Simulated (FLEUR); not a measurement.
# MoPd: equation of state with SCAN

Crystal: MoPd.

```
Pd Mo
1.0
     1.38767    0.80117    4.64477
    -1.38767    0.80117    4.64477
     0.00000   -1.60234    4.64477
Pd Mo
1 1
Cartesian
  0.0000 0.0000 6.9672
  0.0000 0.0000 0.0000
```

The cell comes from a database or a generator and needn't be the stable form of this composition.

```json
{
  "Program": "FLEUR MaX-R8.1 (later development tree)",
  "Task": "equation of state",
  "Functional": "SCAN",
  "Potentials or basis": "all-electron",
  "Basis": "FLAPW",
  "Kmax": "4.15 1/bohr",
  "k mesh": "11 × 11 × 11",
  "Occupations": "fermi-dirac, width 0.05 eV",
  "Spin": "no spin polarisation"
}
```

The equilibrium volume is 14.96 Å³/atom and the bulk modulus at fixed shape and positions is 246 GPa.

Energy against volume, from the lowest point:
| volume (Å³/atom) | energy (meV/atom) |
| --- | --- |
| 14.562 | 8.08 |
| 14.872 | 0.00 |
| 15.492 | 13.33 |
| 16.111 | 58.85 |
| 16.421 | 91.54 |

Caveat: the meta-GGA is that of a development version, with a GGA for the radial functions and cores and without core tails; the cell was scaled at fixed shape and fractional positions, which overstates the stiffness of a crystal with free parameters, most of all of layers and chains.
